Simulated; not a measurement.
**Molecular dynamics of K4Na2FeH3F12**

input.yaml

```yaml
accuracy: low
crystal:
  lattice:
    - [5.940619, 0.0, 0.0]
    - [0.0, 6.199891, 0.0]
    - [-0.602986, 0.0, 8.613768]
  atoms:
    - { symbol: K, position: [0.05697348, 0.55253395, 0.79320837] }
    - { symbol: K, position: [0.47355083, 0.95625607, 0.27687942] }
    - { symbol: K, position: [0.95296649, 0.49758612, 0.28427835] }
    - { symbol: K, position: [0.47174702, 0.90660774, 0.73275492] }
    - { symbol: Na, position: [-0.03034137, 0.01927946, 0.00501345] }
    - { symbol: Na, position: [0.46064187, 0.45202495, 0.49014298] }
    - { symbol: Fe, position: [-0.01929222, 0.96071956, 0.49574345], spin: 2.5 }
    - { symbol: H, position: [0.30814327, 0.36364374, 0.14612015] }
    - { symbol: H, position: [0.64934383, 0.37014805, 0.8736402] }
    - { symbol: H, position: [0.48895876, 0.72072596, 0.01463454] }
    - { symbol: F, position: [0.71312985, 0.72326576, 0.49845206] }
    - { symbol: F, position: [0.02268903, 0.95669141, 0.71265843] }
    - { symbol: F, position: [0.96140205, 0.96028727, 0.25713461] }
    - { symbol: F, position: [0.7374573, 0.1755502, 0.48205337] }
    - { symbol: F, position: [0.68424139, 0.24074681, 0.95440445] }
    - { symbol: F, position: [0.13838797, 0.32933101, 0.07540945] }
    - { symbol: F, position: [0.47385721, 0.41847034, 0.21116678] }
    - { symbol: F, position: [0.62517542, 0.48757627, 0.76583417] }
    - { symbol: F, position: [0.6733366, 0.73072086, 0.03159704] }
    - { symbol: F, position: [0.28767623, 0.76601875, 1.01808677] }
    - { symbol: F, position: [0.21655339, 0.71986508, 0.47423439] }
    - { symbol: F, position: [0.20037931, 0.17863435, 0.50491698] }
magnetization:
  spin_polarized: true
basis:
  ecutwfc: 420.0
kpoints:
  mp_grid: { grid: [2, 2, 1] }
hamiltonian:
  xc: pbe
scf:
  occupations: { method: fermi_dirac, width: 0.05 }
  lower_state_search: "off"
md:
  timestep: 0.5
  n_steps: 390
  ensemble: nvt_langevin
  temperature: 910.0
  initial_velocities: maxwell_boltzmann
  seed: 926778
  friction: 0.005
```

Launched with:

```bash
$ dft run input.yaml --threads 2 --pin off --max-ram 5120MiB --backend cpu --events-out ev --progress --plain --runs-dir out
```

It goes on from the last frame of an earlier run, with new velocities.

Output, in part (step lines):

```
md step     0: t =     0.00 fs  T =   868.6 K  F+E_penalty+E_count = -23370.73988318 eV  E_kin = 2.470159 eV  (19 SCF iters)
md step     1: t =     0.50 fs  T =   847.0 K  F+E_penalty+E_count = -23370.68448114 eV  E_kin = 2.408524 eV  (8 SCF iters)
md step     2: t =     1.00 fs  T =   805.1 K  F+E_penalty+E_count = -23370.62204610 eV  E_kin = 2.289482 eV  (8 SCF iters)
md step     3: t =     1.50 fs  T =   784.4 K  F+E_penalty+E_count = -23370.55756115 eV  E_kin = 2.230498 eV  (8 SCF iters)
md step     4: t =     2.00 fs  T =   765.8 K  F+E_penalty+E_count = -23370.49386770 eV  E_kin = 2.177782 eV  (8 SCF iters)
md step     5: t =     2.50 fs  T =   766.0 K  F+E_penalty+E_count = -23370.43473157 eV  E_kin = 2.178288 eV  (8 SCF iters)
md step     6: t =     3.00 fs  T =   742.7 K  F+E_penalty+E_count = -23370.38592262 eV  E_kin = 2.112025 eV  (8 SCF iters)
md step     7: t =     3.50 fs  T =   741.0 K  F+E_penalty+E_count = -23370.34910700 eV  E_kin = 2.107189 eV  (7 SCF iters)
[... lines left out ...]
md step   390: t =   195.00 fs  T =   807.4 K  F+E_penalty+E_count = -23369.79546605 eV  E_kin = 2.295983 eV  (8 SCF iters)
```

The steps, from the saved trajectory:

```csv
time (fs),T (K),potential energy less start (eV)
0,869,0.000
6.5,741,0.430
13,790,0.381
19.5,729,0.756
26,687,0.981
32.5,586,1.251
39,578,1.312
45.5,728,0.847
52,686,1.042
58.5,748,0.787
65,673,0.790
71.5,709,0.791
78,609,1.231
84.5,600,1.187
91,599,1.071
97.5,773,0.642
104,877,0.348
110.5,808,0.594
117,862,0.642
123.5,971,0.653
130,916,0.759
136.5,742,1.221
143,657,1.413
149.5,541,1.661
156,585,1.462
162.5,547,1.433
169,756,0.873
175.5,785,0.926
182,910,0.596
188.5,834,0.695
195,807,0.944
```

All steps were run. The mean temperature of the second half is 15 % below the set value. A run of 0.2 ps of so small a system gives no equilibrium averages. No Hubbard correction was used and the magnetic state wasn't searched. Limits of this set-up: coarse k mesh, low accuracy level.

Mean squared displacements from the first frame to the last, about the centre of mass: K 0.34 Å², Na 0.09 Å², Fe 0.09 Å², H 0.29 Å², F 0.35 Å².

Last frame:

```xyz
22
Lattice="5.9406 0.0000 0.0000 0.0000 6.1999 0.0000 -0.6030 0.0000 8.6138" Properties=species:S:1:pos:R:3
K -0.106 2.949 6.897
K 2.302 6.234 2.168
K 4.685 3.454 2.415
K 2.707 5.646 6.086
Na -0.278 -0.060 0.018
Na 2.394 2.900 4.400
Fe -0.317 6.335 4.098
H 1.340 2.695 1.360
H 2.767 1.927 7.409
H 2.988 4.381 -0.139
F 4.203 4.914 4.265
F -0.368 6.841 6.166
F 5.593 6.125 2.267
F 4.540 1.799 3.996
F 2.702 1.325 8.342
F 0.535 2.074 0.741
F 2.048 3.137 2.098
F 2.581 2.697 6.539
F 4.117 4.769 0.304
F 1.242 4.714 8.117
F 0.909 4.908 4.325
F 1.347 1.213 4.331
```

The run took 29 min on 2 threads of AMD EPYC 7R13 Processor (Zen 3), with other jobs on the host, peak memory 0.9 GiB.
